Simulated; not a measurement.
# TaH3Br: from a guess to a relaxed structure, part 2 of 3

Aim: relax a trial structure of TaH3Br and see where it ends.

DFT PBE, scalar-relativistic, plane waves, PAW.

**5. Final relaxation**

The end of the coarse run is made exact in the group found at a tolerance of 0.06 Å and reduced to its primitive cell.

Input file input.yaml:

```yaml
crystal:
  lattice:
    - [3.8085711632, 0.0, 0.0]
    - [0.0, 3.8085711632, 0.0]
    - [0.0, 0.0, 3.8085711632]
  atoms:
    - { symbol: Ta, position: [0.0, 0.0, 0.0], spin: 0.26 }
    - { symbol: H, position: [0.0, 0.0, 0.5] }
    - { symbol: H, position: [0.0, 0.5, 0.0] }
    - { symbol: H, position: [0.5, 0.0, 0.0] }
    - { symbol: Br, position: [0.5, 0.5, 0.5] }
basis:
  ecutwfc: 420
kpoints:
  mp_grid: { grid: [10, 10, 10] }
hamiltonian:
  xc: pbe
scf:
  occupations: { method: gaussian, width: 0.1 }
output:
  forces: true
  stress: true
  eigenvalues: true
  populations: true
  write_density: true
  write_potential: true
  elf: true
  volumetric_format: npy
magnetization:
  spin_polarized: true
relax:
  adjacent_minimum: "off"
  f_tol: 0.01
  max_steps: 80
  cell: { stress_tol: 0.05 }
```

On the command line:

```sh
> dft run input.yaml --threads 1 --pin off --max-ram 2560MiB --backend cpu --events-out ev --progress --plain --runs-dir out
```

What it wrote:

```text
Warning: RAYON_NUM_THREADS=1 ignored (pool sized by the plan → 1); use --threads N
Engine: dft, x86_64-unknown-linux-gnu
Pseudopotentials: kind: paw
Pseudopotential: Ta, paw, valence charge 13, recommended cutoff 420 eV (normal), Ta.paw
Pseudopotential: H, paw, valence charge 1, recommended cutoff 420 eV (normal), H.paw
Pseudopotential: Br, paw, valence charge 7, recommended cutoff 420 eV (normal), Br.paw
Functional definition: PBE
  parameter kappa = 0.804
  parameter beta = 0.06672455060314922
  exchange = pbe_x(kappa = kappa, mu = beta*pi^2/3)
  correlation = pbe_c(beta = beta)
Crystal: 5 atoms, lattice volume = 55.244 Å³
Basis set: ecut = 420 eV, 1045 PW (Γ), exchange–correlation on 54×54×54 points (8 copies of the dense FFT grid, shifted against one another)
Bands: 17, of which v1, the nominal top of the filled ones, is band 12 counted from 1 (11 counted from 0)
Symmetry: 48 space group operations
Space group: Pm-3m (ITA 221), of the structure as read, at distance tolerance 3.8e-5 Å
Magnetic group: BNS 221.92 (UNI 1594), of the structure as read, at distance tolerance 3.8e-5 Å
k-points: 56 of 1000
Non-local potential: Ta, projectors of the file, l = 0: 3, l = 1: 2, l = 2: 2, l = 3: 1
Non-local potential: H, projectors of the file, l = 0: 2, l = 1: 1
Non-local potential: Br, projectors of the file, l = 0: 2, l = 1: 2, l = 2: 2
PAW form: soft (Blöchl's): semilocal exchange-correlation on the pseudo side does not see the compensation charge
PAW one-centre angular grid: Ta, 590 points (default); XC on 64 Gauss nodes
PAW one-centre angular grid: H, 110 points (default); XC on 64 Gauss nodes
PAW one-centre angular grid: Br, 110 points (default); XC on 64 Gauss nodes
Initial density: superposition of atomic densities (chi_scale 0.1, normalization cell, long waves kept (reshape's long-wave potential 0.00 eV rms))
Starting moments: Σ|m| = 0.26 μB on 1 of 5 sites
Initial wavefunctions: pseudopotential atomic-orbital guess
Functional: x = pbe(κ = 0.804, μ = 0.2195149727645171), c = pbe(β = 0.06672455060314922)
SCF iter   1: F=—  HF=-12763.533375 eV  |F-HF|=—  |Δ(HF+E_count)|=         —  Δρ=4.85e-2 (↑4.80e-2 ↓4.85e-2)  dr2=9.00e0  dr2_m=8.21e-4  M=0.187 μB ∫|m|=0.231 μB  β_m=0.30  ethr=3.10e-3  ⟨swp⟩=5.5  Hψ=10191  notcnv=0
Mixer restart at iter 1: flushing history
preconditioner: auto → Kerker (q_TF=auto, 2.358 Å⁻¹)  [metal: Δε(μ)=0.041 eV  Ē_g=8.222 eV  σ=0.100 eV  W_gap=0.22  n_scr=18 (ndim 8)  ℏωp=19.3 eV  f_vac=0.000  D(μ)=2.38/eV (n_scr^D=18)]
spin=Collinear: Kerker preconditioning applied to the charge; magnetization (m = ρ↑ − ρ↓) channel mixes plain (no charge-response kernel on spin).
SCF iter   2: F=—  HF=-12762.289792 eV  |F-HF|=—  |Δ(HF+E_count)|=    1.24e0  Δρ=3.34e-2 (↑3.27e-2 ↓3.34e-2)  dr2=4.06e0  dr2_m=5.57e-4  M=0.189 μB ∫|m|=0.224 μB  β_m=0.61  ethr=3.10e-3  ⟨swp⟩=2.2  Hψ=3565  notcnv=0  defer=72
SCF iter   3: F=—  HF=-12761.027802 eV  |F-HF|=—  |Δ(HF+E_count)|=    1.26e0  Δρ=6.39e-3 (↑6.39e-3 ↓6.39e-3)  dr2=7.70e-2  dr2_m=2.05e-5  M=0.191 μB ∫|m|=0.209 μB  β_m=0.81  ethr=3.10e-3  ⟨swp⟩=2.5  Hψ=3442  notcnv=0  defer=72
SCF iter   4: F=—  HF=-12761.030207 eV  |F-HF|=—  |Δ(HF+E_count)|=         —  Δρ=1.75e-3 (↑1.75e-3 ↓1.51e-3)  dr2=5.23e-3  dr2_m=7.90e-5  M=0.172 μB ∫|m|=0.186 μB  β_m=0.81  ethr=3.35e-4  ⟨swp⟩=2.4  Hψ=3709  notcnv=0  defer=68
Mixer restart at iter 4: flushing history
SCF iter   5: F=—  HF=-12761.031952 eV  |F-HF|=—  |Δ(HF+E_count)|=   1.75e-3  Δρ=6.91e-4 (↑6.91e-4 ↓5.88e-4)  dr2=5.24e-4  dr2_m=5.27e-5  M=0.159 μB ∫|m|=0.173 μB  β_m=0.90  ethr=2.27e-5  ⟨swp⟩=2.4  Hψ=2739  notcnv=0  defer=69
SCF iter   6: F=—  HF=-12761.032327 eV  |F-HF|=—  |Δ(HF+E_count)|=   3.75e-4  Δρ=3.08e-4 (↑2.21e-4 ↓3.08e-4)  dr2=4.18e-5  dr2_m=2.98e-5  M=0.144 μB ∫|m|=0.155 μB  β_m=0.95  ethr=2.28e-6  ⟨swp⟩=2.0  Hψ=2628  notcnv=0  defer=71
SCF iter   7: F=—  HF=-12761.032293 eV  |F-HF|=—  |Δ(HF+E_count)|=   3.43e-5  Δρ=2.09e-4 (↑2.09e-4 ↓1.92e-4)  dr2=1.77e-6  dr2_m=1.99e-5  M=0.127 μB ∫|m|=0.137 μB  β_m=0.98  ethr=1.82e-7  ⟨swp⟩=2.4  Hψ=3143  notcnv=0  defer=73
SCF iter   8: F=—  HF=-12761.032330 eV  |F-HF|=—  |Δ(HF+E_count)|=   3.73e-5  Δρ=1.78e-4 (↑1.78e-4 ↓1.52e-4)  dr2=2.13e-6  dr2_m=1.36e-5  M=0.113 μB ∫|m|=0.121 μB  β_m=0.76  ethr=7.69e-9  ⟨swp⟩=3.2  Hψ=3824  notcnv=0  defer=73
SCF iter   9: F=—  HF=-12761.032373 eV  |F-HF|=—  |Δ(HF+E_count)|=   4.34e-5  Δρ=1.35e-4 (↑9.32e-5 ↓1.35e-4)  dr2=5.52e-6  dr2_m=6.06e-6  M=0.086 μB ∫|m|=0.092 μB  β_m=0.65  ethr=7.69e-9  ⟨swp⟩=3.5  Hψ=4317  notcnv=0  defer=75
SCF iter  10: F=—  HF=-12761.032406 eV  |F-HF|=—  |Δ(HF+E_count)|=   3.26e-5  Δρ=6.97e-5 (↑6.97e-5 ↓6.23e-5)  dr2=5.13e-7  dr2_m=2.08e-6  M=0.053 μB ∫|m|=0.057 μB  β_m=0.87  ethr=7.69e-9  ⟨swp⟩=3.7  Hψ=4632  notcnv=0  defer=75
SCF iter  11: F=—  HF=-12761.032423 eV  |F-HF|=—  |Δ(HF+E_count)|=   1.68e-5  Δρ=1.90e-5 (↑1.69e-5 ↓1.90e-5)  dr2=6.57e-8  dr2_m=1.44e-7  M=0.012 μB ∫|m|=0.013 μB  β_m=0.99  ethr=2.23e-9  ⟨swp⟩=3.8  Hψ=4901  notcnv=0  defer=78
SCF iter  12: F=—  HF=-12761.032424 eV  |F-HF|=—  |Δ(HF+E_count)|=   8.66e-7  Δρ=3.43e-6 (↑3.43e-6 ↓3.24e-6)  dr2=3.05e-9  dr2_m=4.65e-9  M=-0.003 μB ∫|m|=0.003 μB  β_m=1.00  ethr=2.86e-10  ⟨swp⟩=3.9  Hψ=4926  notcnv=0  defer=79
SCF iter  13: F=—  HF=-12761.032424 eV  |F-HF|=—  |Δ(HF+E_count)|=   5.01e-8  Δρ=1.16e-6 (↑1.16e-6 ↓9.81e-7)  dr2=1.77e-10  dr2_m=5.43e-10  M=-0.001 μB ∫|m|=0.001 μB  β_m=1.00  ethr=1.32e-11  ⟨swp⟩=3.5  Hψ=4564  notcnv=0  defer=79
SCF iter  14: F=—  HF=-12761.032424 eV  |F-HF|=—  |Δ(HF+E_count)|=   4.10e-9  Δρ=1.92e-7 (↑1.13e-7 ↓1.92e-7)  dr2=3.50e-11  dr2_m=8.61e-12  M=-0.000 μB ∫|m|=0.000 μB  β_m=1.00  ethr=1.00e-12  ⟨swp⟩=3.9  Hψ=4810  notcnv=0  defer=79
SCF iter  15: F=-12761.032424 eV  HF=-12761.032424 eV  |F-HF|=1.64e-11  |Δ(HF+E_count)|=  8.73e-11  Δρ=7.67e-8 (↑7.67e-8 ↓5.15e-8)  dr2=1.85e-11  dr2_m=2.61e-13  M=-0.000 μB ∫|m|=0.000 μB  ethr=1.00e-12  ⟨swp⟩=8.8  Hψ=10970  notcnv=0
the search or the solves at the SCF's close seem to have found levels that the self-consistency loop had missed (the run counts 2). By its estimate they hold under 1e-12 electrons; where the run keeps them, the occupations were computed again with them
WARN: the starting moments were not kept: the SCF closed with an absolute magnetisation of 4.2e-5 μB, where they sum to 0.26 μB in size (1 site). That is at most 0.1 of that sum. Measured as dr2_m measures the in/out step, that magnetisation stands 3.1e-10 eV from none, at or under the dr2_threshold of 1.0e-7 eV: it is no larger than a step whose dr2_m would equal this threshold. The system may hold no moment; this SCF shows only that its start led to no more than that. To try another start: raise the starting moments (crystal.atoms[].spin, magnetization.per_species, magnetization.initial_magnetization, or on a non-collinear deck that types none of these the spinor_matrix: blocks that start its atoms; where the total moment is fixed, keep their sum and leave initial_magnetization as it is; typed ones take the place of any that the run laid by itself, positive ones on a crystal's lanthanoids without a Hubbard term where scf.initial_density.shell_occupations: [] is typed) or, if the notice of its spin-set hold's release reads "site moments contracting" or "site moments show no strong build", lengthen the hold (scf.mixing.spin_hold: { on: { confirm: 4 } }). Each may lead to a state that holds a moment. A second SCF, from the converged charge density, with the starting moments and any scf.initial_density.shell_occupations laid on it anew, would have followed, and was not run: the deck does not ask for one (magnetization.retry_lost_moments is false, the default). To let it run, set magnetization.retry_lost_moments: true and run the deck again, where that key's refused combinations let it; where memory then withholds it, that run's warning says so.
SCF 1 converged in 15 iterations: F = -12761.032424 eV  dr2 = 1.85e-11
relax step   1: F+E_penalty+E_count = -12761.03242367 eV  Δ(F+E_penalty+E_count) = +0.000e0 eV  max|allowed force component| = 5.318e-30 eV/Å  Δτ_max = 0.0000 Å  P = -0.604 GPa  Ω = 55.244 Å³  (15 SCF iters, accepted)
[... 20 lines left out ...]
relax step   2: F+E_penalty+E_count = -12761.03314224 eV  Δ(F+E_penalty+E_count) = -7.186e-4 eV  max|allowed force component| = 1.006e-29 eV/Å  Δτ_max = 0.0000 Å  P = +0.583 GPa  Ω = 54.527 Å³  energy of the carried Pulay correction = +6.418e-4 eV  (9 SCF iters, dr2 threshold 5.00e-7 eV, accepted)
[... 17 lines left out ...]
relax step   3: F+E_penalty+E_count = -12761.03345440 eV  Δ(F+E_penalty+E_count) = -3.122e-4 eV  max|allowed force component| = 1.753e-30 eV/Å  Δτ_max = 0.0000 Å  P = -0.007 GPa  Ω = 54.877 Å³  energy of the carried Pulay correction = +3.277e-4 eV  (9 SCF iters, dr2 threshold 5.00e-7 eV, accepted)
[... 12 lines left out ...]
relax step   4: F+E_penalty+E_count = -12761.03309238 eV  Δ(F+E_penalty+E_count) = +3.620e-4 eV  max|allowed force component| = 7.363e-31 eV/Å  Δτ_max = 0.0000 Å  P = -0.010 GPa  Ω = 54.877 Å³  stress off target by 1.02e-2 GPa  SCF on the basis re-selected at this cell (its energy is not comparable with the rows above)  (6 SCF iters)
basis re-selected at this cell: Δ(F+E_penalty+E_count) = +3.620e-4 eV, ΔP = -0.004 GPa vs the last step (what re-selecting the basis moved, of the pressure what is left beyond the Pulay correction that the steps carried, after the strain that the cell walked since its last selection, with what the two solves' SCF thresholds leave and, on support functions, any second-order correction that the steps lacked; it is no measure of the basis error at this ecutwfc). This SCF's stress stands 1.02e-2 GPa from its target on what of the cell is left free (relax.cell.stress_tol is 5.00e-2 GPa) and its largest allowed force component is 7.36e-31 eV/Å (relax.f_tol is 1.00e-2 eV/Å): within both
SCF converged after 6 iterations
Magnetization: -0.0003 μB (11.4999 up, 11.5001 down)
Absolute magnetization: 0.0003 μB (∫|ρ↑−ρ↓|, with the PAW one-centre terms)
Spin contamination: 0.0000 ħ² per cell (⟨S²⟩ above its minimum at these occupations)
Per-site moments (μB) at R_I (Å): [(-9.413249996418016e-5, 0.7837733357919058), (-9.527154664712433e-7, 0.7837733357919058), (-9.527154662749864e-7, 0.7837733357919058), (-9.527154665031732e-7, 0.7837733357919058), (1.1294539872856771e-6, 1.1084228813033152)]
Free energy (F): -12761.033092 eV
Harris-Foulkes:  -12761.033092 eV  (|F-HF|=2.18e-11)
Internal energy: -12761.019490 eV  (E = F + TS)
E sigma→0 (E₀):  -12761.026291 eV
Entropy (-TS):   -0.013603 eV (-2.721 meV/atom)
Fermi energy:    10.006521 eV
--- Per-component energies (eV) ---
  E_band       = -213.561268
  E_kinetic    = 536.975620
  E_local      = -1031.916803  (includes V_loc(G=0)·N_el)
  E_nonlocal   = 88.404994
  E_hartree    = 329.188993
  E_xc         = -507.682813
  E_vxc        = -339.766298  (∫ρ·V_xc dr)
  E_paw        = -10644.290040  (= ΣΔE_a)
  E_vpaw       = -125.632918  (= ΣTr[D̂ρ^β])
  E_aug_tail   = -0.003898  (compensation charges beyond the density's cutoff)
  E_ewald      = -1531.695543
  E_smearing   = -0.013603  (= −TS)
  E_closure    = 0.000000  (closes the sum)
  Σ components = -12761.033092   (vs F -12761.033092, Δ=0.00e0)
--- Forces (eV/Å), atoms counted from 1 ---
  atom   1  Ta     0.00000000     0.00000000    -0.00000000
  atom   2  H      0.00000000     0.00000000    -0.00000000
  atom   3  H      0.00000000     0.00000000    -0.00000000
  atom   4  H     -0.00000000     0.00000000     0.00000000
  atom   5  Br    -0.00000000    -0.00000000     0.00000000
  max |Σ_I F_I| component: 2.63e-31 eV/Å
--- Stress (GPa, compression-positive) ---
       -0.010240       0.000000      -0.000000
        0.000000      -0.010240      -0.000000
       -0.000000      -0.000000      -0.010240
  P = ⅓ Tr σ = -0.0102 GPa (-0.102 kbar)
--- Band table (eV; the first three rows and the last of 112) ---
  k-point 0 ↑: bands = ["-59.6159", "-26.0120", "-26.0120", "-26.0120", "-6.4723", "3.0651", "3.7534", "3.7534", "6.4312", "6.4312", "6.4312", "10.5697", "10.5697", "10.5697", "17.5561", "17.5561", "18.8643"]
  k-point 1 ↑: bands = ["-59.6158", "-26.0183", "-26.0117", "-26.0117", "-6.4329", "2.8627", "3.7734", "3.8187", "6.4096", "6.4096", "6.7354", "10.5854", "10.6081", "10.6081", "17.1767", "17.2395", "18.4718"]
  k-point 2 ↑: bands = ["-59.6155", "-26.0348", "-26.0109", "-26.0109", "-6.3264", "2.2718", "3.8270", "4.2731", "6.3523", "6.3523", "7.3603", "10.6270", "10.7234", "10.7234", "15.5475", "16.5262", "17.5785"]
  k-point 55 ↓: bands = ["-59.6125", "-26.0695", "-26.0695", "-26.0695", "-5.5552", "4.3341", "4.3341", "4.3341", "6.1941", "6.1941", "6.1941", "10.7859", "10.7859", "11.5281", "11.5281", "11.5281", "11.8111"]
--- Relaxed structure (3 steps of the walk, 3 accepted, 1 SCFs on fresh bases) ---
  F+E_penalty+E_count = -12761.03309238 eV   max|allowed force component| = 7.363e-31 eV/Å   (the final SCF, on the basis selected at the relaxed cell)
  cell:  # Å, volume = 54.8769 Å³
    - [3.8001131432334825, -1.5545364225594366e-33, 6.419766481290786e-35]
    - [-1.426141092933621e-33, 3.8001131432334825, 0.0]
    - [6.419766481290786e-35, 0.0, 3.8001131432334825]
  atoms:
    - { symbol: Ta, position: [-6.110337052326653e-36, -4.740778747416467e-37, 6.584414927032775e-37] }
    - { symbol: H, position: [-8.217349828941793e-36, -6.716103225564051e-37, 0.5] }
    - { symbol: H, position: [-8.21734982894109e-36, 0.5, -3.641002218155516e-48] }
    - { symbol: H, position: [0.5, -4.082337254770737e-37, 6.584414927004026e-37] }
    - { symbol: Br, position: [0.5, 0.5, 0.5] }
--- Löwdin populations: 5 sites ---
  site symbol       q [e]    m [muB]
     0     Ta     12.1337    -0.0003
     1      H      1.2452     0.0000
     2      H      1.2452     0.0000
     3      H      1.2452     0.0000
     4     Br      7.0321     0.0000
  spilling = 0.004279 (of n_electrons = 23.000000)
```

It took 2 min on 1 thread of Intel Xeon at 2.50GHz (Skylake/Cascade Lake), shared host; peak memory 0.43 GiB.

Relaxation path:

```
step  energy from step 1 (eV/cell)  largest force component (eV/Å)  pressure (GPa)  volume (Å³)
   1                        0.0000                          0.0000           -0.60        55.24
   2                       -0.0007                          0.0000            0.58        54.53
   3                       -0.0010                          0.0000           -0.01        54.88
   4                       -0.0007                          0.0000           -0.01        54.88
```

Step 1 is the start. Step 4 repeats the geometry before it on a plane-wave basis chosen anew for that cell, so its energy need not be comparable with the rows above.

|  | before | after | change |
| --- | --- | --- | --- |
| a (Å) | 3.809 | 3.800 | -0.2 % |
| b (Å) | 3.809 | 3.800 | -0.2 % |
| c (Å) | 3.809 | 3.800 | -0.2 % |
| volume (Å³/atom) | 11.05 | 10.98 | -0.7 % |
| shortest distance (Å) | 1.904 | 1.900 | -0.2 % |
| space group (0.01 Å) | Pm-3m | Pm-3m | same |

The run keeps the 48 symmetry operations of the start, so it could not have lowered the symmetry.

By site:

| atom | Löwdin electrons |
| --- | --- |
| Ta1 | 12.13 |
| H2 | 1.25 |
| H3 | 1.25 |
| H4 | 1.25 |
| Br5 | 7.03 |

Density in a lattice plane of the grid's cell (edges 3.80 and 3.80 Å, at 1.000 of the third edge), which holds Ta and H.

Values in e/Å³, 12 rows by 12 columns:
```
4.27 4.19 2.42 0.62 0.42 0.66 0.98 0.66 0.42 0.62 2.42 4.19
3.13 2.42 1.06 0.31 0.24 0.28 0.33 0.28 0.24 0.31 1.06 2.42
0.85 0.62 0.31 0.16 0.12 0.12 0.13 0.12 0.12 0.16 0.31 0.62
0.56 0.42 0.24 0.12 0.09 0.07 0.07 0.07 0.09 0.12 0.24 0.42
1.07 0.66 0.28 0.12 0.07 0.06 0.06 0.06 0.07 0.12 0.28 0.66
2.03 0.98 0.33 0.13 0.07 0.06 0.05 0.06 0.07 0.13 0.33 0.98
1.07 0.66 0.28 0.12 0.07 0.06 0.06 0.06 0.07 0.12 0.28 0.66
0.56 0.42 0.24 0.12 0.09 0.07 0.07 0.07 0.09 0.12 0.24 0.42
0.85 0.62 0.31 0.16 0.12 0.12 0.13 0.12 0.12 0.16 0.31 0.62
3.13 2.42 1.06 0.31 0.24 0.28 0.33 0.28 0.24 0.31 1.06 2.42
4.27 4.19 2.42 0.62 0.42 0.66 0.98 0.66 0.42 0.62 2.42 4.19
3.05 4.27 3.13 0.85 0.56 1.07 2.03 1.07 0.56 0.85 3.13 4.27
```
Columns run along the first of these edges and rows up along the second, over one cell in 12 and 12 even steps from the bottom left corner. Atoms in the plane (fractional): Ta at (1.00, 0.00), H at (1.00, 0.50), H at (0.50, 0.00).

ELF in the same plane.

Ten even steps from ' ' (0.00) to '@' (1.00):
```
..::==****++----++%%@@@@@@@@@@%%++----++****==::
++++**##**==::::++##@@@@@@@@@@##++::::==**##**++
######**++--..::--**%%@@@@@@%%**--::..--++**####
****++==::......::==++******++==::......::==++**
----::..............::::::::::..............::--
----::::........      ......      ........::::--
####**++==::....                  ....::==++**##
@@@@@@%%**==::..                  ..::==**%%@@@@
@@@@@@@@%%++::..                  ..::++%%@@@@@@
@@@@@@@@%%**::..                  ..::**%%@@@@@@
@@@@@@@@%%++::..                  ..::++%%@@@@@@
@@@@@@%%**==::..                  ..::==**%%@@@@
####**++==::....                  ....::==++**##
----::::........      ......      ........::::--
----::..............::::::::::..............::--
****++==::......::==++******++==::......::==++**
######**++--..::--**%%@@@@@@%%**--::..--++**####
++++**##**==::::++##@@@@@@@@@@##++::::==**##**++
..::==****++----++%%@@@@@@@@@@%%++----++****==::
    --****++----**%%@@@@@@@@@@%%**----++****--  
```
Columns run along the first of these edges and rows up along the second, over one cell in 24 and 20 even steps from the bottom left corner. Atoms in the plane (fractional): Ta at (1.00, 0.00), H at (1.00, 0.50), H at (0.50, 0.00).

Both are smooth fields of the valence electrons: close to the nuclei they are not physical.

Maxima of ELF outside the ion cores: 1.00 at H; 0.87 in the shell around Br, 0.9 Å from Br.

[end of part 2 of 3]
